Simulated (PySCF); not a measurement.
**K³⁺ (triplet): the SCF solver's settings**

Do solver options change the result for K³⁺ (triplet), or only the number of cycles?

Computed with PySCF 2.14.0. Level: method and basis as typed in the scripts.

1 further run of the same task is left out (it didn't finish).

### Step 1. The atom

K³⁺ (triplet): 1 atom, charge 3, spin multiplicity 3.

### Step 2. The base run

Input file input.py:

```python
from pyscf import gto, dft

mol = gto.M(
    atom='K 0 0 0',
    basis='def2-qzvp',
    charge=3,
    spin=2,
    symmetry=True,
    verbose=4,
)
mf = dft.UKS(mol, xc='m06l')
mf.kernel()
mf.dip_moment()
print('orbital energies (hartree):', [e[max(0, n-3):n+3].round(4) for e, n in zip(mf.mo_energy, mol.nelec)])
```

The run is started by

```console
> OMP_NUM_THREADS=1 python input.py
```

Its log is not repeated here.

Base result: E(SCF) = -596.903372 Eh, 6 cycles, ⟨S²⟩ = 2.001.

The triplet is typed in the script; nothing here shows that it is the ground state.

### Step 3. Level shift 0.1 hartree

Edit 1 changes level shift: none → 0.1 hartree.

input.py: that of step 2 with these lines changed.

```diff
@@ -11,2 +11,3 @@
 mf = dft.UKS(mol, xc='m06l')
+mf.level_shift = 0.1
 mf.kernel()
```

The run is started by

```console
> OMP_NUM_THREADS=1 python input.py
```

What it wrote:

```text
[lines on the frontier levels of each cycle are left out]
PySCF version 2.14.0

[INPUT] verbose = 4
[INPUT] num. atoms = 1
[INPUT] num. electrons = 16
[INPUT] charge = 3
[INPUT] spin (= nelec alpha-beta = 2S) = 2
[INPUT] symmetry True subgroup None
[INPUT] Mole.unit = angstrom
[INPUT] Symbol           X                Y                Z      unit          X                Y                Z       unit  Magmom
[INPUT]  1 K      0.000000000000   0.000000000000   0.000000000000 AA    0.000000000000   0.000000000000   0.000000000000 Bohr   0.0

nuclear repulsion = 0
point group symmetry = SO3
symmetry origin: [0. 0. 0.]
symmetry axis x: [1. 0. 0.]
symmetry axis y: [0. 1. 0.]
symmetry axis z: [0. 0. 1.]
num. orbitals of irrep s+0 = 11
num. orbitals of irrep p-1 = 6
num. orbitals of irrep p+0 = 6
num. orbitals of irrep p+1 = 6
num. orbitals of irrep d-2 = 4
num. orbitals of irrep d-1 = 4
num. orbitals of irrep d+0 = 4
num. orbitals of irrep d+1 = 4
num. orbitals of irrep d+2 = 4
num. orbitals of irrep f-3 = 1
num. orbitals of irrep f-2 = 1
num. orbitals of irrep f-1 = 1
num. orbitals of irrep f+0 = 1
num. orbitals of irrep f+1 = 1
num. orbitals of irrep f+2 = 1
num. orbitals of irrep f+3 = 1
number of shells = 22
number of NR pGTOs = 105
number of NR cGTOs = 56
basis = def2-qzvp
ecp = {}

******** <class 'pyscf.dft.uks_symm.SymAdaptedUKS'> ********
method = SymAdaptedUKS
initial guess = minao
damping factor = 0
level_shift factor = 0.1
DIIS = <class 'pyscf.scf.diis.CDIIS'>
diis_start_cycle = 1
diis_space = 8
diis_damp = 0
SCF conv_tol = 1e-09
SCF conv_tol_grad = None
SCF max_cycles = 50
direct_scf = True
direct_scf_tol = 1e-13
number electrons alpha = 9  beta = 7
XC library pyscf.dft.libxc version 7.0.0
    S. Lehtola, C. Steigemann, M. J.T. Oliveira, and M. A.L. Marques.,  SoftwareX 7, 1–5 (2018)
XC functionals = m06l
    Y. Zhao and D. G. Truhlar.,  J. Chem. Phys. 125, 194101 (2006)
    Y. Zhao and D. G. Truhlar.,  J. Chem. Phys. 125, 194101 (2006)
    Y. Zhao and D. G. Truhlar.,  Theor. Chem. Acc. 120, 215 (2008)
radial grids:
    Treutler-Ahlrichs [JCP 102, 346 (1995); DOI:10.1063/1.469408] (M4) radial grids

becke partition: Becke, JCP 88, 2547 (1988); DOI:10.1063/1.454033
pruning grids: <function nwchem_prune>
grids dens level: 3
symmetrized grids: True
atomic radii adjust function: <function treutler_atomic_radii_adjust>
small_rho_cutoff = 0
Freeze 0 electrons in irreps []
    16 free electrons in irreps s+0 p-1 p+0 p+1 d-2 d-1 d+0 d+1 d+2 f-3 f-2 f-1 f+0 f+1 f+2 f+3
Set gradient conv threshold to 3.16228e-05
tot grids = 20040
init E= -599.822179951782

cycle= 1 E= -596.737264360783  delta_E= 3.08  |g|= 0.622  |ddm|= 1.64
cycle= 2 E= -596.900690500783  delta_E= -0.163  |g|= 0.132  |ddm|= 1.38
cycle= 3 E= -596.903348174835  delta_E= -0.00266  |g|= 0.00917  |ddm|= 0.174
cycle= 4 E= -596.903371786275  delta_E= -2.36e-05  |g|= 0.000641  |ddm|= 0.0183
cycle= 5 E= -596.903371939135  delta_E= -1.53e-07  |g|= 4.93e-05  |ddm|= 0.00178
cycle= 6 E= -596.903371940246  delta_E= -1.11e-09  |g|= 3.44e-06  |ddm|= 0.000153
cycle= 7 E= -596.903371940253  delta_E= -7.73e-12  |g|= 2.38e-07  |ddm|= 1.04e-05
Extra cycle  E= -596.903371940252  delta_E= 9.09e-13  |g|= 2.16e-08  |ddm|= 8.52e-07
converged SCF energy = -596.903371940252  <S^2> = 2.0005943  2S+1 = 3.0003962

WARN: System has nonzero charge 3; the dipole moment is origin-dependent.
Location of origin: [0. 0. 0.]

Dipole moment(X, Y, Z, Debye):  0.00000,  0.00000,  0.00000
orbital energies (hartree): [array([-2.1183, -2.1183, -2.0432, -1.06  , -1.0447, -1.0156]), array([-12.0195,  -2.6112,  -1.9753,  -1.9327,  -1.9327,  -0.9431])]
```

It took 2.4 s on 1 thread of Arm Neoverse V2, shared host.

This run: E(SCF) = -596.903372 Eh (no change), 7 cycles, ⟨S²⟩ = 2.001.

### Step 4. Initial guess mod_huckel

Edit 2 changes initial guess: minao → mod_huckel.

input.py: that of step 2 with these lines changed.

```diff
@@ -11,2 +11,3 @@
 mf = dft.UKS(mol, xc='m06l')
+mf.init_guess = 'mod_huckel'
 mf.kernel()
```

The run is started by

```console
> OMP_NUM_THREADS=1 python input.py
```

What it wrote:

```text
[lines on the frontier levels of each cycle are left out]
PySCF version 2.14.0

[INPUT] verbose = 4
[INPUT] num. atoms = 1
[INPUT] num. electrons = 16
[INPUT] charge = 3
[INPUT] spin (= nelec alpha-beta = 2S) = 2
[INPUT] symmetry True subgroup None
[INPUT] Mole.unit = angstrom
[INPUT] Symbol           X                Y                Z      unit          X                Y                Z       unit  Magmom
[INPUT]  1 K      0.000000000000   0.000000000000   0.000000000000 AA    0.000000000000   0.000000000000   0.000000000000 Bohr   0.0

nuclear repulsion = 0
point group symmetry = SO3
symmetry origin: [0. 0. 0.]
symmetry axis x: [1. 0. 0.]
symmetry axis y: [0. 1. 0.]
symmetry axis z: [0. 0. 1.]
num. orbitals of irrep s+0 = 11
num. orbitals of irrep p-1 = 6
num. orbitals of irrep p+0 = 6
num. orbitals of irrep p+1 = 6
num. orbitals of irrep d-2 = 4
num. orbitals of irrep d-1 = 4
num. orbitals of irrep d+0 = 4
num. orbitals of irrep d+1 = 4
num. orbitals of irrep d+2 = 4
num. orbitals of irrep f-3 = 1
num. orbitals of irrep f-2 = 1
num. orbitals of irrep f-1 = 1
num. orbitals of irrep f+0 = 1
num. orbitals of irrep f+1 = 1
num. orbitals of irrep f+2 = 1
num. orbitals of irrep f+3 = 1
number of shells = 22
number of NR pGTOs = 105
number of NR cGTOs = 56
basis = def2-qzvp
ecp = {}

******** <class 'pyscf.dft.uks_symm.SymAdaptedUKS'> ********
method = SymAdaptedUKS
initial guess = mod_huckel
damping factor = 0
level_shift factor = 0
DIIS = <class 'pyscf.scf.diis.CDIIS'>
diis_start_cycle = 1
diis_space = 8
diis_damp = 0
SCF conv_tol = 1e-09
SCF conv_tol_grad = None
SCF max_cycles = 50
direct_scf = True
direct_scf_tol = 1e-13
number electrons alpha = 9  beta = 7
XC library pyscf.dft.libxc version 7.0.0
    S. Lehtola, C. Steigemann, M. J.T. Oliveira, and M. A.L. Marques.,  SoftwareX 7, 1–5 (2018)
XC functionals = m06l
    Y. Zhao and D. G. Truhlar.,  J. Chem. Phys. 125, 194101 (2006)
    Y. Zhao and D. G. Truhlar.,  J. Chem. Phys. 125, 194101 (2006)
    Y. Zhao and D. G. Truhlar.,  Theor. Chem. Acc. 120, 215 (2008)
radial grids:
    Treutler-Ahlrichs [JCP 102, 346 (1995); DOI:10.1063/1.469408] (M4) radial grids

becke partition: Becke, JCP 88, 2547 (1988); DOI:10.1063/1.454033
pruning grids: <function nwchem_prune>
grids dens level: 3
symmetrized grids: True
atomic radii adjust function: <function treutler_atomic_radii_adjust>
small_rho_cutoff = 0
Freeze 0 electrons in irreps []
    16 free electrons in irreps s+0 p-1 p+0 p+1 d-2 d-1 d+0 d+1 d+2 f-3 f-2 f-1 f+0 f+1 f+2 f+3
Set gradient conv threshold to 3.16228e-05
Initial guess from on-the-fly Huckel, doi:10.1021/acs.jctc.8b01089,
employing the updated GWH rule from doi:10.1021/ja00480a005.
Spherically averaged atomic HF for {'K'}

******** <class 'pyscf.scf.atom_hf.AtomSphAverageRHF'> ********
method = AtomSphAverageRHF
initial guess = minao
damping factor = 0
level_shift factor = 0
DIIS = <class 'pyscf.scf.diis.CDIIS'>
diis_start_cycle = 1
diis_space = 8
diis_damp = 0
SCF conv_tol = 1e-09
SCF conv_tol_grad = None
SCF max_cycles = 50
direct_scf = True
direct_scf_tol = 1e-13
atom = K
Set gradient conv threshold to 3.16228e-05
Initial guess from minao.
init E= -599.052498215419
cycle= 1 E= -599.123500821352  delta_E= -0.071  |g|=    0  |ddm|= 0.552
cycle= 2 E= -599.123749949881  delta_E= -0.000249  |g|=    0  |ddm|= 0.175
cycle= 3 E= -599.123767286527  delta_E= -1.73e-05  |g|=    0  |ddm|= 0.0551
cycle= 4 E= -599.123768625299  delta_E= -1.34e-06  |g|=    0  |ddm|= 0.0164
cycle= 5 E= -599.123768713083  delta_E= -8.78e-08  |g|=    0  |ddm|= 0.00549
cycle= 6 E= -599.123768713116  delta_E= -3.38e-11  |g|=    0  |ddm|= 7.99e-05
Extra cycle  E= -599.123768713116  delta_E=    0  |g|=    0  |ddm|= 5.79e-06
Atomic HF for atom  K  converged. SCF energy = -599.123768713116

tot grids = 20040
init E= -596.73413604373
cycle= 1 E= -596.898869846353  delta_E= -0.165  |g|= 0.143  |ddm|= 1.49
cycle= 2 E= -596.903194196511  delta_E= -0.00432  |g|= 0.0305  |ddm|= 0.275
cycle= 3 E= -596.903371849733  delta_E= -0.000178  |g|= 0.000562  |ddm|= 0.0468
cycle= 4 E= -596.903371939327  delta_E= -8.96e-08  |g|= 5.19e-05  |ddm|= 0.00199
cycle= 5 E= -596.903371940249  delta_E= -9.22e-10  |g|= 3.16e-06  |ddm|= 0.000194
Extra cycle  E= -596.903371940253  delta_E= -4.09e-12  |g|= 5.47e-07  |ddm|= 1.31e-05
converged SCF energy = -596.903371940253  <S^2> = 2.0005943  2S+1 = 3.0003962

WARN: System has nonzero charge 3; the dipole moment is origin-dependent.
Location of origin: [0. 0. 0.]

Dipole moment(X, Y, Z, Debye):  0.00000,  0.00000,  0.00000
orbital energies (hartree): [array([-2.1183, -2.1183, -2.0432, -1.06  , -1.0447, -1.0156]), array([-12.0195,  -2.6112,  -1.9753,  -1.9327,  -1.9327,  -0.9431])]
```

It took 2.2 s on 1 thread of Arm Neoverse V2, shared host.

This run: E(SCF) = -596.903372 Eh (no change), 5 cycles, ⟨S²⟩ = 2.001.

### Step 5. Initial guess 1e

Edit 3 changes initial guess: minao → 1e.

input.py: that of step 2 with these lines changed.

```diff
@@ -11,2 +11,3 @@
 mf = dft.UKS(mol, xc='m06l')
+mf.init_guess = '1e'
 mf.kernel()
```

The run is started by

```console
> OMP_NUM_THREADS=1 python input.py
```

What it wrote:

```text
[lines on the frontier levels of each cycle are left out]
PySCF version 2.14.0

[INPUT] verbose = 4
[INPUT] num. atoms = 1
[INPUT] num. electrons = 16
[INPUT] charge = 3
[INPUT] spin (= nelec alpha-beta = 2S) = 2
[INPUT] symmetry True subgroup None
[INPUT] Mole.unit = angstrom
[INPUT] Symbol           X                Y                Z      unit          X                Y                Z       unit  Magmom
[INPUT]  1 K      0.000000000000   0.000000000000   0.000000000000 AA    0.000000000000   0.000000000000   0.000000000000 Bohr   0.0

nuclear repulsion = 0
point group symmetry = SO3
symmetry origin: [0. 0. 0.]
symmetry axis x: [1. 0. 0.]
symmetry axis y: [0. 1. 0.]
symmetry axis z: [0. 0. 1.]
num. orbitals of irrep s+0 = 11
num. orbitals of irrep p-1 = 6
num. orbitals of irrep p+0 = 6
num. orbitals of irrep p+1 = 6
num. orbitals of irrep d-2 = 4
num. orbitals of irrep d-1 = 4
num. orbitals of irrep d+0 = 4
num. orbitals of irrep d+1 = 4
num. orbitals of irrep d+2 = 4
num. orbitals of irrep f-3 = 1
num. orbitals of irrep f-2 = 1
num. orbitals of irrep f-1 = 1
num. orbitals of irrep f+0 = 1
num. orbitals of irrep f+1 = 1
num. orbitals of irrep f+2 = 1
num. orbitals of irrep f+3 = 1
number of shells = 22
number of NR pGTOs = 105
number of NR cGTOs = 56
basis = def2-qzvp
ecp = {}

******** <class 'pyscf.dft.uks_symm.SymAdaptedUKS'> ********
method = SymAdaptedUKS
initial guess = 1e
damping factor = 0
level_shift factor = 0
DIIS = <class 'pyscf.scf.diis.CDIIS'>
diis_start_cycle = 1
diis_space = 8
diis_damp = 0
SCF conv_tol = 1e-09
SCF conv_tol_grad = None
SCF max_cycles = 50
direct_scf = True
direct_scf_tol = 1e-13
number electrons alpha = 9  beta = 7
XC library pyscf.dft.libxc version 7.0.0
    S. Lehtola, C. Steigemann, M. J.T. Oliveira, and M. A.L. Marques.,  SoftwareX 7, 1–5 (2018)
XC functionals = m06l
    Y. Zhao and D. G. Truhlar.,  J. Chem. Phys. 125, 194101 (2006)
    Y. Zhao and D. G. Truhlar.,  J. Chem. Phys. 125, 194101 (2006)
    Y. Zhao and D. G. Truhlar.,  Theor. Chem. Acc. 120, 215 (2008)
radial grids:
    Treutler-Ahlrichs [JCP 102, 346 (1995); DOI:10.1063/1.469408] (M4) radial grids

becke partition: Becke, JCP 88, 2547 (1988); DOI:10.1063/1.454033
pruning grids: <function nwchem_prune>
grids dens level: 3
symmetrized grids: True
atomic radii adjust function: <function treutler_atomic_radii_adjust>
small_rho_cutoff = 0
Freeze 0 electrons in irreps []
    16 free electrons in irreps s+0 p-1 p+0 p+1 d-2 d-1 d+0 d+1 d+2 f-3 f-2 f-1 f+0 f+1 f+2 f+3
Set gradient conv threshold to 3.16228e-05
Initial guess from hcore.

tot grids = 20040
init E= -586.402662478186

cycle= 1 E= -596.44026162559  delta_E=  -10  |g|= 1.85  |ddm|= 9.85
cycle= 2 E= -596.886267570958  delta_E= -0.446  |g|= 0.346  |ddm|= 2.56
cycle= 3 E= -596.903363005412  delta_E= -0.0171  |g|= 0.00467  |ddm|= 0.455
cycle= 4 E= -596.903371865119  delta_E= -8.86e-06  |g|= 0.000471  |ddm|= 0.0163
cycle= 5 E= -596.903371939477  delta_E= -7.44e-08  |g|= 4.5e-05  |ddm|= 0.00136
cycle= 6 E= -596.90337194025  delta_E= -7.74e-10  |g|= 2.59e-06  |ddm|= 0.000111
Extra cycle  E= -596.903371940253  delta_E= -2.5e-12  |g|= 4.23e-07  |ddm|= 9.99e-06
converged SCF energy = -596.903371940253  <S^2> = 2.0005943  2S+1 = 3.0003962

WARN: System has nonzero charge 3; the dipole moment is origin-dependent.
Location of origin: [0. 0. 0.]

Dipole moment(X, Y, Z, Debye):  0.00000,  0.00000,  0.00000
orbital energies (hartree): [array([-2.1183, -2.1183, -2.0432, -1.06  , -1.06  , -1.0156]), array([-12.0195,  -2.6112,  -1.9753,  -1.9327,  -1.9327,  -0.9431])]
```

It took 2.2 s on 1 thread of Arm Neoverse V2, shared host.

This run: E(SCF) = -596.903372 Eh (no change), 6 cycles, ⟨S²⟩ = 2.001.

### Step 6. Comparison

| run | E(SCF) (hartree) | from base (eV) | cycles | gap, α spin (eV) |
| --- | --- | --- | --- | --- |
| base | -596.903372 | 0 | 6 | 26.75 |
| level shift 0.1 hartree | -596.903372 | 0.0000 | 7 | 26.75 |
| initial guess mod_huckel | -596.903372 | 0.0000 | 5 | 26.75 |
| initial guess 1e | -596.903372 | 0.0000 | 6 | 26.75 |

Wall time on 1 thread of Arm Neoverse V2, shared host, start-up included: base 2.2 s; level shift 0.1 hartree 2.4 s; initial guess mod_huckel 2.2 s; initial guess 1e 2.2 s.

Distance from each run's final energy (log10 hartree) by cycle:

```csv
run,cycle 1,cycle 2,cycle 3,cycle 5,cycle 8,cycle 12
base,-0.8,-2.3,-5.0,-9.8,done,done
level shift 0.1 hartree,-0.8,-2.6,-4.6,-9.0,done,done
initial guess mod_huckel,-2.3,-3.8,-7.0,< -11,done,done
initial guess 1e,-0.3,-1.8,-5.0,-9.1,done,done
```

What this shows: With level shift 0.1 hartree or initial guess mod_huckel or initial guess 1e the SCF ends at the base energy. With level shift 0.1 hartree, initial guess mod_huckel, initial guess 1e the path hardly changes: 5 to 7 cycles against 6.
